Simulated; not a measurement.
# CuI: the cell at several levels of theory, part 4 of 4

unnamed code, plane waves. The steps go on from the part before.

### Step 6. Relaxing with HSE06

Start: the result of step 3.

File input.yaml:

```yaml
crystal:
  lattice:
    - [4.2469548159, 0.0, 0.0]
    - [-2.1234774079, 3.6779707593, 0.0]
    - [0.0, 0.0, 6.9996576449]
  atoms:
    - { symbol: Cu, position: [0.3333333333, 0.6666666667, 0.0064098552] }
    - { symbol: Cu, position: [0.6666666667, 0.3333333333, 0.5064098552] }
    - { symbol: I, position: [0.3333333333, 0.6666666667, 0.3785901448] }
    - { symbol: I, position: [0.6666666667, 0.3333333333, 0.8785901448] }
kpoints:
  mp_grid: { grid: [6, 6, 2] }
hamiltonian:
  xc: hse06
scf:
  occupations: { method: fermi_dirac, width: 0.02 }
relax:
  f_tol: 0.005
  cell: {}
```

The run is started by

```sh
dft run input.yaml --threads 2 --pin off --max-ram 2211MiB --backend cpu --events-out ev --progress --plain --runs-dir out
```

The log of the run:

```text
Warning: RAYON_NUM_THREADS=2 ignored (pool sized by the plan → 2); use --threads N
Engine: dft, aarch64-unknown-linux-gnu
Pseudopotentials: kind: paw
Pseudopotential: Cu, paw, valence charge 19, recommended cutoff 420 eV (normal), Cu.paw
Pseudopotential: I, paw, valence charge 17, recommended cutoff 420 eV (normal), I.paw
Functional definition: HSE06
  parameter a = 0.25
  parameter omega = 0.11/bohr
  exchange = pbe_x - a*pbe_x_sr(omega) + a*exact_x_sr(omega)
  correlation = pbe_c
Crystal: 4 atoms, lattice volume = 109.336 Å³
Basis set: ecut = 420 eV, 2105 PW (Γ), exchange–correlation on 60×60×96 points (8 copies of the dense FFT grid, shifted against one another)
Bands: 44, of which v1, the nominal top of the filled ones, is band 36 counted from 1 (35 counted from 0)
Symmetry: 12 space group operations
Space group: P63mc (ITA 186), of the structure as read, at distance tolerance 4.8e-5 Å
k-points: 14 of 72
Non-local potential: Cu, projectors of the file, l = 0: 3, l = 1: 2, l = 2: 3, l = 3: 1
Non-local potential: I, projectors of the file, l = 0: 2, l = 1: 2, l = 2: 2, l = 3: 2
PAW form: soft (Blöchl's): semilocal exchange-correlation on the pseudo side does not see the compensation charge
PAW frozen core: Cu, regenerated for the run's functional, and the local potential with it (the file was generated under x = pbe(κ = 0.804, μ = 0.2195149727645171), c = pbe(β = 0.06672455060314922))
PAW frozen core: I, regenerated for the run's functional, and the local potential with it (the file was generated under x = pbe(κ = 0.804, μ = 0.2195149727645171), c = pbe(β = 0.06672455060314922))
PAW one-centre angular grid: Cu, 590 points (default); XC on 64 Gauss nodes
PAW one-centre angular grid: I, 590 points (default); XC on 96 Gauss nodes
Initial density: superposition of atomic densities (neutral atoms: chi_scale 0, normalization atom), corrected by the library's trained network
Initial wavefunctions: pseudopotential atomic-orbital guess
Functional: x = pbe(κ = 0.804, μ = 0.2195149727645171), c = pbe(β = 0.06672455060314922), warm-up for x = pbe(κ = 0.804, μ = 0.2195149727645171) + 0.25 (exact − pbe) at short range (hse, ω = 0.20786987370883472 Å⁻¹), c = pbe(β = 0.06672455060314922); HSE06 as pw.x's `hse` composes it (authors' and Libxc's form: `xc: wpbeh`)
SCF iter   1: F=—  HF=-28276.712854 eV  |F-HF|=—  |Δ(HF+E_count)|=         —  Δρ=7.34e-4  dr2=7.57e-4  ethr=1.77e-3  ⟨swp⟩=11.9  Hψ=2879  notcnv=1
preconditioner: auto → none  [insulator: Δε(μ)=1.212 eV  Ē_g=9.037 eV  σ=0.020 eV  W_gap=1.00  n_scr=34 (ndim 8)  ℏωp=21.3 eV  f_vac=0.172  D(μ)=0.00/eV (n_scr^D=0)]
iter 2 solved again at ethr=4.51e-8 eV; its pass at ethr=1.05e-6 eV (dr2=3.25e-5 eV) is discarded
SCF iter   2: F=—  HF=-28276.713455 eV  |F-HF|=—  |Δ(HF+E_count)|=   6.01e-4  Δρ=2.58e-4  dr2=3.25e-5  ethr=4.51e-8  ⟨swp⟩=2.2  Hψ=3441  notcnv=0  defer=2
SCF iter   3: F=—  HF=-28276.713527 eV  |F-HF|=—  |Δ(HF+E_count)|=   7.23e-5  Δρ=1.31e-4  dr2=1.11e-5  ethr=4.51e-8  ⟨swp⟩=3.1  Hψ=1359  notcnv=0  defer=1
SCF iter   4: F=—  HF=-28276.713555 eV  |F-HF|=—  |Δ(HF+E_count)|=   2.80e-5  Δρ=2.52e-4  dr2=4.42e-5  ethr=1.54e-8  ⟨swp⟩=4.8  Hψ=1696  notcnv=0  defer=1  recentre
SCF iter   5: F=—  HF=-28276.713547 eV  |F-HF|=—  |Δ(HF+E_count)|=   7.94e-6  Δρ=1.38e-5  dr2=1.21e-7  ethr=1.54e-8  ⟨swp⟩=4.2  Hψ=1605  notcnv=0
SCF iter   6: F=—  HF=-28276.713547 eV  |F-HF|=—  |Δ(HF+E_count)|=   2.91e-7  Δρ=2.00e-6  dr2=5.14e-9  ethr=1.68e-10  ⟨swp⟩=3.0  Hψ=1372  notcnv=0
SCF iter   7: F=—  HF=-28276.713547 eV  |F-HF|=—  |Δ(HF+E_count)|=  4.55e-10  Δρ=5.26e-7  dr2=1.50e-10  ethr=7.14e-12  ⟨swp⟩=4.0  Hψ=1603  notcnv=0
SCF iter   8: F=-28276.713547 eV  HF=-28276.713547 eV  |F-HF|=7.28e-12  |Δ(HF+E_count)|=  4.04e-10  Δρ=1.89e-7  dr2=3.21e-11  ethr=2.02e-12 (applied; sched 1.00e-12)  ⟨swp⟩=3.0  Hψ=1169  notcnv=0
SCF 1 converged in 8 iterations: F = -28276.713547 eV  dr2 = 3.21e-11
Initial density: handed on by an earlier stage of this run
Initial wavefunctions: those handed on with the density
Functional: x = pbe(κ = 0.804, μ = 0.2195149727645171) + 0.25 (exact − pbe) at short range (hse, ω = 0.20786987370883472 Å⁻¹), c = pbe(β = 0.06672455060314922); HSE06 as pw.x's `hse` composes it (authors' and Libxc's form: `xc: wpbeh`)
Exchange kernel: α = 0.2500, screened, ω = 0.2079 Å⁻¹, Wigner–Seitz truncation, v(0) = 1036.6953 eV·Å³, q-mesh 6×6×2, nearest image of the exchange supercell L = 14.00 Å, pair-density grid 20×20×32, without the augmentation charges, whose exchange is taken in its separable form by FFT convolution over the k-point mesh (sized by the pseudopotential files, 25×25×48 at the most), smooth part of the exact exchange by density-matrix convolution
Frozen-core exchange: fock
iter 1 solved again at ethr=9.33e-4 eV; its pass at ethr=1.00e-1 eV (dr2=6.72e-1 eV) is discarded
[... 1 line left out ...]
preconditioner: auto → none  [insulator: Δε(μ)=2.917 eV  Ē_g=11.220 eV  σ=0.020 eV  W_gap=1.00  n_scr=34 (ndim 8)  ℏωp=21.3 eV  f_vac=0.171  D(μ)=0.00/eV (n_scr^D=0)]
[... 6 lines left out ...]
SCF 2 stopped early in 7 iterations: F = -28284.881002 eV  dr2 = 2.96e-6
  Residual-converged pass: ⟨swp⟩=4.0  Hψ=1752  notcnv=0  max |occ|·‖R‖ = 6.1e-6 eV (tolerance 6.7e-6 eV)  dr2=2.95e-6  dr2_onsite=7.36e-7  max |Δocc| = 0.0e0
hybrid outer 1: dexx = +3.144e-2 eV, tail = 2.07e-4 eV
Exchange kernel: α = 0.2500, screened, ω = 0.2079 Å⁻¹, Wigner–Seitz truncation, v(0) = 1036.6953 eV·Å³, q-mesh 6×6×2, nearest image of the exchange supercell L = 14.00 Å, pair-density grid 20×20×32, without the augmentation charges, whose exchange is taken in its separable form by FFT convolution over the k-point mesh (sized by the pseudopotential files, 25×25×48 at the most), smooth part of the exact exchange by density-matrix convolution
Frozen-core exchange: fock
[... 1 line left out ...]
preconditioner: auto → none  [insulator: Δε(μ)=2.707 eV  Ē_g=10.855 eV  σ=0.020 eV  W_gap=1.00  n_scr=34 (ndim 8)  ℏωp=21.3 eV  f_vac=0.177  D(μ)=0.00/eV (n_scr^D=0)]
[... 6 lines left out ...]
SCF 3 stopped early in 7 iterations: F = -28284.880703 eV  dr2 = 1.41e-10
  Residual-converged pass: ⟨swp⟩=3.5  Hψ=1368  notcnv=0  max |occ|·‖R‖ = 5.1e-7 eV (tolerance 5.1e-7 eV)  dr2=1.38e-10  dr2_onsite=8.15e-12  max |Δocc| = 0.0e0
hybrid outer 2: dexx = +1.194e-6 eV, tail = 1.12e-7 eV, Δε = 6.66e-3 eV (about 2.49e-4 eV left of the loop's levels), ΔF = 2.53e-3 eV/Å (tail 1.37e-3)
Exchange kernel: α = 0.2500, screened, ω = 0.2079 Å⁻¹, Wigner–Seitz truncation, v(0) = 1036.6953 eV·Å³, q-mesh 6×6×2, nearest image of the exchange supercell L = 14.00 Å, pair-density grid 20×20×32, without the augmentation charges, whose exchange is taken in its separable form by FFT convolution over the k-point mesh (sized by the pseudopotential files, 25×25×48 at the most), smooth part of the exact exchange by density-matrix convolution
Frozen-core exchange: fock
[... 1 line left out ...]
preconditioner: auto → none  [insulator: Δε(μ)=2.708 eV  Ē_g=10.856 eV  σ=0.020 eV  W_gap=1.00  n_scr=34 (ndim 8)  ℏωp=21.3 eV  f_vac=0.177  D(μ)=0.00/eV (n_scr^D=0)]
[... 3 lines left out ...]
SCF 4 converged in 4 iterations: F = -28284.880703 eV  dr2 = 7.43e-12
  Residual-converged pass: ⟨swp⟩=4.0  Hψ=1795  notcnv=0  max |occ|·‖R‖ = 1.2e-7 eV (tolerance 1.3e-7 eV)  dr2=1.05e-11  dr2_onsite=2.68e-12  max |Δocc| = 0.0e0
hybrid outer 3: dexx = +2.036e-9 eV, tail = 5.94e-11 eV, Δε = 2.68e-4 eV (about 1.11e-5 eV left of the loop's levels), ΔF = 3.56e-5 eV/Å (tail 2.70e-5)
relax step   1: F+E_penalty+E_count = -28284.88070332 eV  Δ(F+E_penalty+E_count) = +0.000e0 eV  max|allowed force component| = 2.683e-3 eV/Å  Δτ_max = 0.0000 Å  P = +1.366 GPa  Ω = 109.336 Å³  (26 SCF iters, accepted)
memory has no room to carry the last step's orbitals: a solve on a fresh basis, or one after a rejected trial, starts without them
Crystal: 4 atoms, lattice volume = 112.918 Å³
Basis set: ecut = 420 eV, 2213 PW (Γ), exchange–correlation on 60×60×96 points (8 copies of the dense FFT grid, shifted against one another)
Exchange kernel: α = 0.2500, screened, ω = 0.2079 Å⁻¹, Wigner–Seitz truncation, v(0) = 1037.2808 eV·Å³, q-mesh 6×6×2, nearest image of the exchange supercell L = 14.13 Å, pair-density grid 20×20×32, without the augmentation charges, whose exchange is taken in its separable form by FFT convolution over the k-point mesh (sized by the pseudopotential files, 25×25×48 at the most), smooth part of the exact exchange by density-matrix convolution
Frozen-core exchange: fock
[... 2 lines left out ...]
preconditioner: auto → none  [insulator: Δε(μ)=2.402 eV  Ē_g=10.469 eV  σ=0.020 eV  W_gap=1.00  n_scr=34 (ndim 8)  ℏωp=21.0 eV  f_vac=0.190  D(μ)=0.00/eV (n_scr^D=0)]
[... 6 lines left out ...]
SCF 5 stopped early in 6 iterations: F = -28284.886618 eV  dr2 = 1.14e-4
  Residual-converged pass: ⟨swp⟩=5.0  Hψ=2227  notcnv=0  max |occ|·‖R‖ = 6.2e-6 eV (tolerance 6.7e-6 eV)  dr2=1.14e-4  dr2_onsite=2.25e-5  max |Δocc| = 0.0e0
hybrid outer 1: dexx = +9.179e-1 eV, tail = 4.15e-3 eV
Exchange kernel: α = 0.2500, screened, ω = 0.2079 Å⁻¹, Wigner–Seitz truncation, v(0) = 1037.2808 eV·Å³, q-mesh 6×6×2, nearest image of the exchange supercell L = 14.13 Å, pair-density grid 20×20×32, without the augmentation charges, whose exchange is taken in its separable form by FFT convolution over the k-point mesh (sized by the pseudopotential files, 25×25×48 at the most), smooth part of the exact exchange by density-matrix convolution
Frozen-core exchange: fock
[... 1 line left out ...]
preconditioner: auto → none  [insulator: Δε(μ)=2.649 eV  Ē_g=10.702 eV  σ=0.020 eV  W_gap=1.00  n_scr=34 (ndim 8)  ℏωp=21.0 eV  f_vac=0.188  D(μ)=0.00/eV (n_scr^D=0)]
[... 5 lines left out ...]
SCF 6 stopped early in 6 iterations: F = -28284.893970 eV  dr2 = 6.80e-9
  Residual-converged pass: ⟨swp⟩=3.1  Hψ=1399  notcnv=0  max |occ|·‖R‖ = 2.4e-6 eV (tolerance 2.5e-6 eV)  dr2=6.96e-9  dr2_onsite=1.28e-9  max |Δocc| = 0.0e0
hybrid outer 2: dexx = +3.982e-5 eV, tail = 1.79e-5 eV, Δε = 2.06e-2 eV (about 1.67e-3 eV left of the loop's levels), ΔF = 6.32e-2 eV/Å (tail 2.49e-2)
Exchange kernel: α = 0.2500, screened, ω = 0.2079 Å⁻¹, Wigner–Seitz truncation, v(0) = 1037.2808 eV·Å³, q-mesh 6×6×2, nearest image of the exchange supercell L = 14.13 Å, pair-density grid 20×20×32, without the augmentation charges, whose exchange is taken in its separable form by FFT convolution over the k-point mesh (sized by the pseudopotential files, 25×25×48 at the most), smooth part of the exact exchange by density-matrix convolution
Frozen-core exchange: fock
[... 1 line left out ...]
preconditioner: auto → none  [insulator: Δε(μ)=2.643 eV  Ē_g=10.695 eV  σ=0.020 eV  W_gap=1.00  n_scr=34 (ndim 8)  ℏωp=21.0 eV  f_vac=0.188  D(μ)=0.00/eV (n_scr^D=0)]
[... 3 lines left out ...]
SCF 7 stopped early in 4 iterations: F = -28284.893976 eV  dr2 = 9.38e-11
  Residual-converged pass: ⟨swp⟩=3.1  Hψ=1480  notcnv=0  max |occ|·‖R‖ = 4.5e-7 eV (tolerance 4.6e-7 eV)  dr2=1.09e-10  dr2_onsite=3.48e-11  max |Δocc| = 0.0e0
hybrid outer 3: dexx = +1.327e-8 eV, tail = 5.58e-10 eV, Δε = 7.52e-4 eV (about 2.42e-5 eV left of the loop's levels), ΔF = 1.43e-3 eV/Å (tail 2.20e-4)
Exchange kernel: α = 0.2500, screened, ω = 0.2079 Å⁻¹, Wigner–Seitz truncation, v(0) = 1037.2808 eV·Å³, q-mesh 6×6×2, nearest image of the exchange supercell L = 14.13 Å, pair-density grid 20×20×32, without the augmentation charges, whose exchange is taken in its separable form by FFT convolution over the k-point mesh (sized by the pseudopotential files, 25×25×48 at the most), smooth part of the exact exchange by density-matrix convolution
Frozen-core exchange: fock
[... 2 lines left out ...]
SCF 8 converged in 2 iterations: F = -28284.893976 eV  dr2 = 1.34e-12
  Residual-converged pass: ⟨swp⟩=4.0  Hψ=1691  notcnv=0  max |occ|·‖R‖ = 1.3e-7 eV (tolerance 1.3e-7 eV)  dr2=1.44e-12  dr2_onsite=2.13e-12  max |Δocc| = 0.0e0
hybrid outer 4: dexx = +9.436e-12 eV, tail = 4.88e-12 eV, Δε = 1.28e-5 eV (about 1.64e-6 eV left of the loop's levels), ΔF = 1.34e-5 eV/Å (tail 1.92e-5)
relax step   2: F+E_penalty+E_count = -28284.89397568 eV  Δ(F+E_penalty+E_count) = -1.327e-2 eV  max|allowed force component| = 5.215e-3 eV/Å  Δτ_max = 0.0016 Å  P = +0.088 GPa  Ω = 112.918 Å³  energy of the carried Pulay correction = -2.557e-3 eV  (18 SCF iters, accepted)
memory has no room to carry the last step's orbitals: a solve on a fresh basis, or one after a rejected trial, starts without them
Crystal: 4 atoms, lattice volume = 113.177 Å³
Exchange kernel: α = 0.2500, screened, ω = 0.2079 Å⁻¹, Wigner–Seitz truncation, v(0) = 1037.2914 eV·Å³, q-mesh 6×6×2, nearest image of the exchange supercell L = 14.13 Å, pair-density grid 20×20×32, without the augmentation charges, whose exchange is taken in its separable form by FFT convolution over the k-point mesh (sized by the pseudopotential files, 25×25×48 at the most), smooth part of the exact exchange by density-matrix convolution
Frozen-core exchange: fock
[... 2 lines left out ...]
preconditioner: auto → none  [insulator: Δε(μ)=2.622 eV  Ē_g=10.667 eV  σ=0.020 eV  W_gap=1.00  n_scr=34 (ndim 8)  ℏωp=20.9 eV  f_vac=0.189  D(μ)=0.00/eV (n_scr^D=0)]
[... 1 line left out ...]
iter 3 solved again at ethr=4.70e-9 eV; its pass at ethr=1.09e-6 eV (dr2=3.38e-6 eV) is discarded
SCF iter   3: F=—  HF=-28284.887675 eV  |F-HF|=—  |Δ(HF+E_count)|=   2.86e-4  Δρ=7.15e-5  dr2=3.93e-4  ethr=4.70e-9  ⟨swp⟩=4.0  Hψ=2956  notcnv=0
eigensolver tolerance schedule: the retry pair's looser diagonalisation over-reported the residual by 0.19 of it (diagonalisation noise at 0.20 of the residual, at the tolerance the schedule requests for it); recorded, not acted on — ethr = c·dr2/N_el stays at c = 1.0e-1
SCF iter   4: F=—  HF=-28284.894053 eV  |F-HF|=—  |Δ(HF+E_count)|=   6.38e-3  Δρ=1.02e-3  dr2=6.84e-4  ethr=3.93e-9  ⟨swp⟩=5.2  Hψ=2523  notcnv=0
SCF iter   5: F=—  HF=-28284.893815 eV  |F-HF|=—  |Δ(HF+E_count)|=   2.39e-4  Δρ=6.45e-5  dr2=3.34e-6  ethr=3.93e-9  ⟨swp⟩=5.0  Hψ=2471  notcnv=0
SCF iter   6: F=-28284.893814 eV  HF=-28284.893814 eV  |F-HF|=1.35e-8  |Δ(HF+E_count)|=   5.15e-7  Δρ=2.16e-5  dr2=1.33e-6  ethr=3.11e-9  ⟨swp⟩=3.0  Hψ=1203  notcnv=0
SCF 9 stopped early in 6 iterations: F = -28284.893814 eV  dr2 = 1.33e-6
  Residual-converged pass: ⟨swp⟩=4.0  Hψ=1856  notcnv=0  max |occ|·‖R‖ = 6.2e-6 eV (tolerance 6.7e-6 eV)  dr2=1.32e-6  dr2_onsite=1.14e-7  max |Δocc| = 0.0e0
hybrid outer 1: dexx = +6.356e-3 eV, tail = 3.32e-5 eV
Exchange kernel: α = 0.2500, screened, ω = 0.2079 Å⁻¹, Wigner–Seitz truncation, v(0) = 1037.2914 eV·Å³, q-mesh 6×6×2, nearest image of the exchange supercell L = 14.13 Å, pair-density grid 20×20×32, without the augmentation charges, whose exchange is taken in its separable form by FFT convolution over the k-point mesh (sized by the pseudopotential files, 25×25×48 at the most), smooth part of the exact exchange by density-matrix convolution
Frozen-core exchange: fock
SCF iter   1: F=—  HF=-28284.893891 eV  |F-HF|=—  |Δ(HF+E_count)|=         —  Δρ=6.73e-5  dr2=3.26e-6  ethr=2.31e-7  ⟨swp⟩=3.1  Hψ=1307  notcnv=0
preconditioner: auto → none  [insulator: Δε(μ)=2.640 eV  Ē_g=10.684 eV  σ=0.020 eV  W_gap=1.00  n_scr=34 (ndim 8)  ℏωp=20.9 eV  f_vac=0.189  D(μ)=0.00/eV (n_scr^D=0)]
SCF iter   2: F=—  HF=-28284.893892 eV  |F-HF|=—  |Δ(HF+E_count)|=   3.57e-7  Δρ=1.11e-5  dr2=1.50e-7  ethr=4.29e-9  ⟨swp⟩=4.0  Hψ=1904  notcnv=0
SCF iter   3: F=—  HF=-28284.893892 eV  |F-HF|=—  |Δ(HF+E_count)|=   2.20e-7  Δρ=8.47e-6  dr2=4.54e-8  ethr=1.74e-10  ⟨swp⟩=4.0  Hψ=1574  notcnv=0
SCF iter   4: F=—  HF=-28284.893892 eV  |F-HF|=—  |Δ(HF+E_count)|=   4.55e-9  Δρ=3.53e-6  dr2=8.78e-9  ethr=5.96e-11  ⟨swp⟩=2.8  Hψ=1154  notcnv=0
SCF iter   5: F=—  HF=-28284.893892 eV  |F-HF|=—  |Δ(HF+E_count)|=  3.49e-10  Δρ=4.40e-7  dr2=7.76e-10  ethr=8.67e-12  ⟨swp⟩=3.0  Hψ=1496  notcnv=0
Step cancelled. What follows is not a result of the run: it is the report of the last solve that finished, which stopped early after 6 SCF iterations.
Free energy (F): -28284.893814 eV
Frozen-core exchange: fock
Harris-Foulkes:  -28284.893814 eV  (|F-HF|=1.35e-8)
Internal energy: -28284.893814 eV  (E = F + TS)
E sigma→0 (E₀):  -28284.893814 eV
Fermi energy:    8.273462 eV
--- Per-component energies (eV) ---
  E_band       = -1933.599227
  E_kinetic    = 979.626609
  E_local      = -15393.828306  (includes V_loc(G=0)·N_el)
  E_nonlocal   = 648.952708
  E_hartree    = 7176.253294
  E_xc         = -345.463045
  E_vxc        = -383.696994  (∫ρ·V_xc dr)
  E_exx        = -319.556672  (= α·E_x^exact, valence–valence)
  E_paw        = -12775.327650  (= ΣΔE_a)
  E_vpaw       = -1497.965576  (= ΣTr[D̂ρ^β])
  E_aug_tail   = 0.001032  (compensation charges beyond the density's cutoff)
  E_ewald      = -8254.333613
  E_core_change = -1.165574  (= ΣΔE_core)
  E_smearing   = -0.000000  (= −TS)
  E_closure    = -0.052597  (closes the sum)
  Σ components = -28284.893814   (vs F -28284.893814, Δ=0.00e0)
The forces on the atoms of this solve lack the exact exchange's share and are left out.
--- Band table (eV; the first three rows and the last of 14) ---
  k-point 0: bands = ["-109.5658", "-109.5657", "-65.4282", "-65.4280", "-65.4271", "-65.4271", "-65.4271", "-65.4271", "-40.7640", "-40.7639", "-40.7621", "-40.7621", "-40.7620", "-40.7620", "-40.7565", "-40.7565", "-40.7565", "-40.7565", "-7.6814", "-7.0891", "1.5198", "3.0508", "3.0801", "3.0801", "3.1565", "3.1565", "4.4686", "4.4686", "4.5561", "4.5561", "4.5893", "6.1395", "6.1395", "6.8705", "6.9468", "6.9468", "9.5860", "10.4445", "13.3012", "13.3012"]
  k-point 1: bands = ["-109.5658", "-109.5658", "-65.4281", "-65.4281", "-65.4269", "-65.4269", "-65.4269", "-65.4269", "-40.7641", "-40.7641", "-40.7617", "-40.7617", "-40.7617", "-40.7617", "-40.7561", "-40.7561", "-40.7561", "-40.7561", "-7.4034", "-7.4034", "2.3266", "2.3266", "3.1080", "3.1080", "3.1080", "3.1080", "4.5229", "4.5229", "4.5229", "4.5229", "5.3352", "5.3352", "6.5239", "6.5239", "6.5239", "6.5239", "10.7643", "10.7643", "13.6798", "13.6798"]
  k-point 2: bands = ["-109.5658", "-109.5658", "-65.4283", "-65.4279", "-65.4270", "-65.4269", "-65.4268", "-65.4266", "-40.7640", "-40.7638", "-40.7618", "-40.7618", "-40.7617", "-40.7617", "-40.7562", "-40.7561", "-40.7561", "-40.7560", "-7.5592", "-7.0238", "1.7056", "2.8002", "2.9012", "3.0851", "3.0974", "3.1806", "4.4251", "4.4645", "4.5067", "4.5665", "4.6447", "5.4885", "5.8362", "6.1609", "6.6649", "6.7490", "10.5243", "11.2456", "12.7795", "13.6811"]
  k-point 13: bands = ["-109.5658", "-109.5658", "-65.4280", "-65.4280", "-65.4267", "-65.4267", "-65.4265", "-65.4265", "-40.7639", "-40.7639", "-40.7616", "-40.7616", "-40.7614", "-40.7614", "-40.7558", "-40.7558", "-40.7558", "-40.7558", "-6.9273", "-6.9273", "1.7927", "1.7927", "2.5808", "2.5808", "3.3148", "3.3148", "4.4341", "4.4341", "4.5954", "4.5954", "4.7235", "4.7235", "5.0111", "5.0111", "5.6837", "5.6837", "11.6705", "11.6705", "13.3114", "13.3114"]
End of that report.
Error: SIGTERM received: cancelled by the caller after 5 completed SCF iterations
```

It took 4.4 min on 2 threads of an Arm CPU, shared host.

The run was cut off at its time limit, and its values are not used.

### Step 7. All levels compared

The summary covers parts 1 to 4.

| level | a (Å) | c (Å) | volume (Å³/atom) | space group | SCF geometries |
| --- | --- | --- | --- | --- | --- |
| PBE | 4.288 | 7.056 | 28.093 | P6_3mc | 5 |
| r2SCAN | 4.247 | 7.000 | 27.334 | P6_3mc | 4 |
| PBEsol | 4.189 | 6.897 | 26.209 | P6_3mc | 4 |
| LDA | 4.132 | 6.812 | 25.175 | P6_3mc | 5 |

The first relaxation changed the volume by -1.5 % from the start. The volume runs from LDA (least) to PBE (most), a spread of 11.6 %, or 3.7 % in length if all axes shared it alike. The meshes differ: PBE 6×6×4, r2SCAN 6×6×4, PBEsol 6×6×4, LDA 6×6×4, HSE06 6×6×2.
